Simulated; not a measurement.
**C3H12AlN: reading failed and doubtful runs**

3 inputs were typed for C3H12AlN. Each is run as it stands; the log then has to tell whether the result can be used.

Computed with an electronic-structure code, Gaussian basis. Level: the settings change from run to run.

### Step 1. The molecule

The structure was relaxed beforehand with PBE0-D4 in a triple-zeta def2 set.

SMILES `C[N+](C)(C)[AlH3-]`, 17 atoms, charge 0, spin multiplicity 1.

Atoms are counted from 1 here; the program's logs count them from 0.

Bond lengths: C1–N2 1.467 Å, C1–H6 1.090 Å, C1–H7 1.096 Å, C1–H8 1.090 Å, N2–C3 1.467 Å, N2–C4 1.467 Å, N2–Al5 2.053 Å, C3–H9 1.090 Å, C3–H10 1.090 Å, C3–H11 1.096 Å, C4–H12 1.090 Å, C4–H13 1.096 Å, C4–H14 1.090 Å, Al5–H15 1.606 Å, Al5–H16 1.606 Å, Al5–H17 1.606 Å. Angles: N2–C1–H6 109.2°, N2–C1–H7 110.6°, N2–C1–H8 109.2°, H6–C1–H7 109.5°, H6–C1–H8 108.7°, H7–C1–H8 109.5°, C1–N2–C3 110.1°, C1–N2–C4 110.1°, C1–N2–Al5 108.8°, C3–N2–C4 110.1°, C3–N2–Al5 108.8°, C4–N2–Al5 108.8°, N2–C3–H9 109.2°, N2–C3–H10 109.2°, N2–C3–H11 110.6°, H9–C3–H10 108.7°, H9–C3–H11 109.5°, H10–C3–H11 109.5° and more.

### Step 2. Attempt 1

Input file in.yaml:

```yaml
crystal:
  periodic: [false, false, false]
  atoms:
    - {symbol: C, position_ang: [-0.240128, 0.236091, -0.853284]}
    - {symbol: N, position_ang: [0.054664, -0.028568, -0.055539]}
    - {symbol: C, position_ang: [0.960859, 0.371749, 0.107309]}
    - {symbol: C, position_ang: [0.171927, -0.898282, -0.004612]}
    - {symbol: Al, position_ang: [-0.893415, 0.338402, 0.920257]}
    - {symbol: H, position_ang: [-0.320042, 0.851079, -0.877011]}
    - {symbol: H, position_ang: [0.185278, 0.016581, -1.319186]}
    - {symbol: H, position_ang: [-0.818339, -0.098590, -0.958922]}
    - {symbol: H, position_ang: [1.026898, 0.209272, 0.707347]}
    - {symbol: H, position_ang: [0.741651, 1.020139, 0.081687]}
    - {symbol: H, position_ang: [1.488722, 0.190264, -0.389864]}
    - {symbol: H, position_ang: [0.351872, -1.058203, 0.695759]}
    - {symbol: H, position_ang: [0.582839, -1.111885, -0.522817]}
    - {symbol: H, position_ang: [-0.503374, -1.183179, -0.111511]}
    - {symbol: H, position_ang: [-0.893121, 1.501719, 0.724519]}
    - {symbol: H, position_ang: [-1.792000, -0.160018, 0.494366]}
    - {symbol: H, position_ang: [-0.378230, 0.033283, 1.853767]}
basis:
  gaussian: {orbitals: STO-3G}
magnetization: {spin_polarized: true, initial_magnetization: 0}
hamiltonian: {xc: {name: wB97M-V}}
accuracy: high
scf: {lower_state_search: off}
output: {forces: true}
```

Run with:

```
dft run in.yaml --threads 4 --pin off --events-out ev --progress --plain --max-ram 11315MiB
```

Log (excerpt; [...] marks lines left out):

```text
Functional definition: wB97M-V
  name "wB97M-V"
  cite "Mardirossian & Head-Gordon, J. Chem. Phys. 144, 214110 (2016) doi:10.1063/1.4952647"
  cite "Becke, J. Chem. Phys. 107, 8554 (1997) doi:10.1063/1.475007"
  cite "Vydrov & Van Voorhis, J. Chem. Phys. 133, 244103 (2010) doi:10.1063/1.3521275"
  # Of w^i u^j: cxij and so on, Table III.
[...]
  gx(w, u) = 1 - cx + cx01*u + cx10*w
  gss(w, u) = css00 + css04*u^4 + css10*w + css20*w^2 + css43*w^4*u^3
  gos(w, u) = cos00 + cos10*w + (cos20 + cos21*u)*w^2 + (cos60 + cos61*u)*w^6
[...]
      + integral(e_c_pw_mod_opposite_spin*gos(b97_w_opposite, b97_u_opposite)) + vv10(b, c)
[...]
1058 factors; integrals over basis functions are off by at most 2.4e-9 eV
239 factors; integrals over basis functions are off by at most 1.3e-9 eV
[...]
mean field -11097.38924257 eV, -407.8215325840 hartree, gradient 1.7e-8 eV, S^2 0.000000; 0 other end points of the search recorded, 0 dependent functions left out
[...]
reference -11097.38924527 eV, -407.8215326832 hartree; 25, 25 occupied and 16, 16 virtual orbitals, 1058 factors
Total energy: -11097.38924527 eV, -407.8215326832 hartree
Atom 0 at    -0.240128     0.236091    -0.853284 Å, force   -27.712544     7.322684   -60.052004 eV/Å
Atom 1 at     0.054664    -0.028568    -0.055539 Å, force   -11.892034    61.149187    74.373903 eV/Å
Atom 2 at     0.960859     0.371749     0.107309 Å, force    39.292328    13.196154   -31.381149 eV/Å
Atom 3 at     0.171927    -0.898282    -0.004612 Å, force     4.559978  -102.238876    21.294117 eV/Å
Atom 4 at    -0.893415     0.338402     0.920257 Å, force   -13.318814    10.218798    13.704466 eV/Å
Atom 5 at    -0.320042     0.851079    -0.877011 Å, force   -13.068614    86.521744    -7.989991 eV/Å
Atom 6 at     0.185278     0.016581    -1.319186 Å, force    40.110493   -19.506050   -50.590848 eV/Å
Atom 7 at    -0.818339    -0.098590    -0.958922 Å, force   -55.153784   -27.646066   -15.108233 eV/Å
Atom 8 at     1.026898     0.209272     0.707347 Å, force    16.918539   -18.740056    81.347326 eV/Å
Atom 9 at     0.741651     1.020139     0.081687 Å, force   -10.469291    59.691426    -0.810947 eV/Å
Atom 10 at     1.488722     0.190264    -0.389864 Å, force    29.480078    -9.103733   -25.932009 eV/Å
Atom 11 at     0.351872    -1.058203     0.695759 Å, force    11.561276   -15.098715    38.192852 eV/Å
Atom 12 at     0.582839    -1.111885    -0.522817 Å, force    33.883946   -22.579144   -39.996761 eV/Å
Atom 13 at    -0.503374    -1.183179    -0.111511 Å, force   -36.533179   -22.606790    -5.569863 eV/Å
Atom 14 at    -0.893121     1.501719     0.724519 Å, force    -0.325840    13.982816    -1.750981 eV/Å
Atom 15 at    -1.792000    -0.160018     0.494366 Å, force   -15.906281    -8.934916    -6.550772 eV/Å
Atom 16 at    -0.378230     0.033283     1.853767 Å, force     8.573742    -5.628465    16.820894 eV/Å
Dipole moment:     0.345191    -0.243330    -0.371349 e Å
Checks for a lower state left out: stability, starts, cluster_reference, orbital_swaps, neighbouring_geometries, increment
```

Run time: 20 s. Hardware: 4 threads of Arm Neoverse V2, shared host; peak memory 0.32 GiB.

**Diagnosis.** The run converged, but a converged run isn't a right one. The geometry is squeezed well below its size. The shortest distance is 0.62 Å (C1–H6), against 1.09 Å in the relaxed molecule. Its energy is no property of the relaxed molecule. Cure: use the relaxed coordinates.

### Step 3. Attempt 2

Input file in.yaml:

```yaml
crystal:
  periodic: [false, false, false]
  atoms:
    - {symbol: C, position_ang: [-0.313715, 0.528521, -1.441744]}
    - {symbol: N, position_ang: [-0.074468, -0.069563, -0.191527]}
    - {symbol: C, position_ang: [1.567094, 0.670449, 0.185831]}
    - {symbol: C, position_ang: [0.339772, -1.513992, -0.079097]}
    - {symbol: Al, position_ang: [-1.274434, 0.458316, 1.377228]}
    - {symbol: H, position_ang: [-0.575590, 1.432166, -1.573020]}
    - {symbol: H, position_ang: [-1.092157, 0.042422, -1.514104]}
    - {symbol: H, position_ang: [-1.392157, 0.042422, -1.564104]}
    - {symbol: H, position_ang: [1.634367, 0.347979, 1.162785]}
    - {symbol: H, position_ang: [1.258594, 1.738658, 0.184633]}
    - {symbol: H, position_ang: [2.221920, 0.365545, -0.599057]}
    - {symbol: H, position_ang: [0.551963, -1.838493, 1.059034]}
    - {symbol: H, position_ang: [0.853907, -1.840101, -0.462923]}
    - {symbol: H, position_ang: [-0.654593, -2.022828, -0.269221]}
    - {symbol: H, position_ang: [-1.247619, 2.229501, 1.012874]}
    - {symbol: H, position_ang: [-2.699517, -0.283003, 0.899323]}
    - {symbol: H, position_ang: [-0.576901, 0.034127, 2.733909]}
basis:
  gaussian: {orbitals: def2-SVP, nuclear_model: gaussian}
total_charge: -1
magnetization: {spin_polarized: true, initial_magnetization: 1}
hamiltonian: {xc: {name: CAM-B3LYP}, dispersion: d4}
accuracy: high
output: {forces: true}
```

Launched as before.

Log:

```text
Functional definition: CAM-B3LYP
  name "CAM-B3LYP"
  cite "Yanai, Tew & Handy, Chem. Phys. Lett. 393, 51 (2004) doi:10.1016/j.cplett.2004.06.011"
  cite "Iikura, Tsuneda, Yanai & Hirao, J. Chem. Phys. 115, 3540 (2001) doi:10.1063/1.1383587"
  cite "Becke, Phys. Rev. A 38, 3098 (1988) doi:10.1103/PhysRevA.38.3098"
  cite "Lee, Yang & Parr, Phys. Rev. B 37, 785 (1988) doi:10.1103/PhysRevB.37.785"
  cite "Vosko, Wilk & Nusair, Can. J. Phys. 58, 1200 (1980) doi:10.1139/p80-159"
  parameter alpha = 0.19
  parameter beta = 0.46
  parameter omega = 0.33/bohr
  parameter ac = 0.81
  # Exact exchange under (alpha + beta erf(omega r))/r, Becke's under what is left of 1/r.
  exchange = (1 - alpha - beta)*b88_x + beta*b88_x_sr(omega) + alpha*exact_x + beta*exact_x_lr(omega)
  correlation = (1 - ac)*vwn5_c + ac*lyp_c
3335 factors; integrals over basis functions are off by at most 3.9e-9 eV
596 factors; integrals over basis functions are off by at most 2.3e-9 eV
mean field evaluation 1: about -11349.4372 eV, gradient 2.6e1 eV
mean field evaluation 2: about -11350.7662 eV, gradient 2.3e1 eV
mean field evaluation 4: about -11353.0106 eV, gradient 2.4e0 eV
mean field evaluation 8: about -11353.4301 eV, gradient 7.6e-1 eV
mean field evaluation 16: about -11353.5322 eV, gradient 6.6e-2 eV
mean field evaluation 32: about -11353.5330 eV, gradient 1.8e-5 eV
mean field -11353.53302315 eV, -417.2346428998 hartree, gradient 6.6e-8 eV, S^2 0.755270; 4 other end points of the search recorded, 0 dependent functions left out
the calculation of the forces begins
reference -11353.53304744 eV, -417.2346437921 hartree; 26, 25 occupied and 108, 109 virtual orbitals, 3335 factors
Total energy: -11353.92009490 eV, -417.2488675241 hartree
Atom 0 at    -0.313715     0.528521    -1.441744 Å, force    12.997857    -2.554904     1.057915 eV/Å
Atom 1 at    -0.074468    -0.069563    -0.191527 Å, force    -1.164841    -1.598926     3.148842 eV/Å
Atom 2 at     1.567094     0.670449     0.185831 Å, force     2.080523     4.045779    -0.549916 eV/Å
Atom 3 at     0.339772    -1.513992    -0.079097 Å, force   -33.705413    18.682325    24.901714 eV/Å
Atom 4 at    -1.274434     0.458316     1.377228 Å, force     0.463764     1.144789    -2.297316 eV/Å
Atom 5 at    -0.575590     1.432166    -1.573020 Å, force    -1.860859     7.647516     0.109015 eV/Å
Atom 6 at    -1.092157     0.042422    -1.514104 Å, force   104.388880    -8.707294    16.555518 eV/Å
Atom 7 at    -1.392157     0.042422    -1.564104 Å, force  -116.851854     1.834214   -19.659391 eV/Å
Atom 8 at     1.634367     0.347979     1.162785 Å, force     0.730345    -1.201838     2.266616 eV/Å
Atom 9 at     1.258594     1.738658     0.184633 Å, force     0.365949    -0.402810    -0.330474 eV/Å
Atom 10 at     2.221920     0.365545    -0.599057 Å, force     0.711388    -0.374582    -0.446919 eV/Å
Atom 11 at     0.551963    -1.838493     1.059034 Å, force    -0.334898     1.275406    -2.028435 eV/Å
Atom 12 at     0.853907    -1.840101    -0.462923 Å, force    31.315048   -18.224498   -24.044152 eV/Å
Atom 13 at    -0.654593    -2.022828    -0.269221 Å, force     0.988519    -0.360445     0.053245 eV/Å
Atom 14 at    -1.247619     2.229501     1.012874 Å, force    -0.299139    -1.291865     0.521019 eV/Å
Atom 15 at    -2.699517    -0.283003     0.899323 Å, force     0.236108     0.253368     0.370685 eV/Å
Atom 16 at    -0.576901     0.034127     2.733909 Å, force    -0.061376    -0.166235     0.372036 eV/Å
Dipole moment:     0.000362    -0.635785    -0.590812 e Å
```

Run time: 18 s. Hardware: 4 threads of Arm Neoverse V2, shared host; peak memory 1.1 GiB.

**Diagnosis.** The run converged, but a converged run isn't a right one. One atom was put on top of another. The shortest distance is 0.30 Å (H7–H8), against 1.09 Å in the relaxed molecule. It also asks for charge -1 and multiplicity 2, another species or state than the molecule above. Its coordinates are also moved off the relaxed structure (shortest distance 0.30 Å, against 1.09 Å), and have to be restored too. Its energy is no property of the relaxed molecule. Fix: restore the atom's position, and set charge and spin to those of the species named.

### Step 4. Attempt 3

Input file in.yaml:

```yaml
crystal:
  periodic: [false, false, false]
  atoms:
    - {symbol: C, position_ang: [-0.734375, 0.736537, -3.007685]}
    - {symbol: N, position_ang: [0.871504, 0.331659, -0.156175]}
    - {symbol: C, position_ang: [3.220703, 0.695734, 0.105435]}
    - {symbol: C, position_ang: [0.341040, -3.723108, 0.260625]}
    - {symbol: Al, position_ang: [-2.154262, 1.421833, 3.043813]}
    - {symbol: H, position_ang: [-1.490512, 2.974488, -3.482583]}
    - {symbol: H, position_ang: [0.674026, 0.326610, -4.805123]}
    - {symbol: H, position_ang: [-2.945553, 0.272901, -3.380271]}
    - {symbol: H, position_ang: [3.717314, 0.744159, 2.115021]}
    - {symbol: H, position_ang: [2.832728, 3.676386, 0.538621]}
    - {symbol: H, position_ang: [4.593923, 0.975159, -1.505214]}
    - {symbol: H, position_ang: [1.712016, -4.461051, 2.144635]}
    - {symbol: H, position_ang: [1.813208, -4.134610, -1.169477]}
    - {symbol: H, position_ang: [-1.791385, -4.365462, -0.039285]}
    - {symbol: H, position_ang: [-2.479015, 4.548525, 2.771004]}
    - {symbol: H, position_ang: [-6.159819, -0.530641, 2.153373]}
    - {symbol: H, position_ang: [-0.635711, -0.200676, 5.492315]}
basis:
  gaussian: {orbitals: def2-TZVP}
total_charge: -1
magnetization: {spin_polarized: true, initial_magnetization: 1}
hamiltonian: {xc: {name: PBE0-DH}, pseudopotentials: {relativity: none}}
output: {forces: true}
```

Launched as before.

Log:

```text
Functional definition: PBE0-DH
  name "PBE0-DH"
  cite "Brémond & Adamo, J. Chem. Phys. 135, 024106 (2011) doi:10.1063/1.3604569"
  cite "Perdew, Burke & Ernzerhof, Phys. Rev. Lett. 77, 3865 (1996) doi:10.1103/PhysRevLett.77.3865"
  parameter a = 1/2
  parameter c = 1/8
  exchange = (1 - a)*pbe_x + a*exact_x
  correlation = (1 - c)*pbe_c + c*(mp2_os + mp2_ss)
1569 factors; integrals over basis functions are off by at most 1.6e-3 eV
mean field evaluation 1: about -11258.3001 eV, gradient 6.3e1 eV
mean field evaluation 2: about -11258.3591 eV, gradient 6.3e1 eV
mean field evaluation 4: about -11116.3340 eV, gradient 1.5e2 eV
mean field evaluation 8: about -11313.6942 eV, gradient 9.7e0 eV
mean field evaluation 16: about -11328.9716 eV, gradient 1.1e0 eV
mean field evaluation 32: about -11321.6949 eV, gradient 1.8e1 eV
mean field evaluation 64: about -11329.2517 eV, gradient 1.1e-1 eV
mean field evaluation 96: about -11329.4160 eV, gradient 9.8e-1 eV
mean field evaluation 128: about -11327.5779 eV, gradient 8.4e0 eV
mean field evaluation 160: about -11329.4575 eV, gradient 3.4e0 eV
mean field evaluation 192: about -11329.8367 eV, gradient 1.6e0 eV
mean field evaluation 224: about -11328.9016 eV, gradient 1.1e0 eV
mean field evaluation 256: about -11304.6061 eV, gradient 4.0e1 eV
mean field evaluation 288: about -11305.0873 eV, gradient 1.9e1 eV
mean field evaluation 320: about -11330.0944 eV, gradient 6.8e-2 eV
mean field evaluation 352: about -11330.0024 eV, gradient 5.3e-1 eV
Error: SIGTERM received: run cancelled behind 373 evaluations of the mean field
```

Wall time 91 s (4 threads of Arm Neoverse V2, shared host).

What is wrong: Time ran out. The geometry is stretched to more than twice its size. The shortest distance is 2.07 Å (C3–H9), against 1.09 Å in the relaxed molecule. It also asks for charge -1 and multiplicity 2, another species or state than the molecule above. Its coordinates are also moved off the relaxed structure (shortest distance 2.07 Å, against 1.09 Å), and have to be restored too. To mend it, use the relaxed coordinates, and set charge and spin to those of the species named.

### Step 5. Summary

```csv
attempt,level,ended,cause,time
1,wB97M-V/STO-3G,converged,the geometry is squeezed well below its size,20 s
2,CAM-B3LYP/def2-SVP,converged,one atom was put on top of another,18 s
3,PBE0-DH/def2-TZVP,timeout,the geometry is stretched to more than twice its size,91 s
```

2 converged, 1 timeout. The dangerous case is the input that converges on a wrong geometry, charge, spin, basis or grid: often only a look at the input shows it.
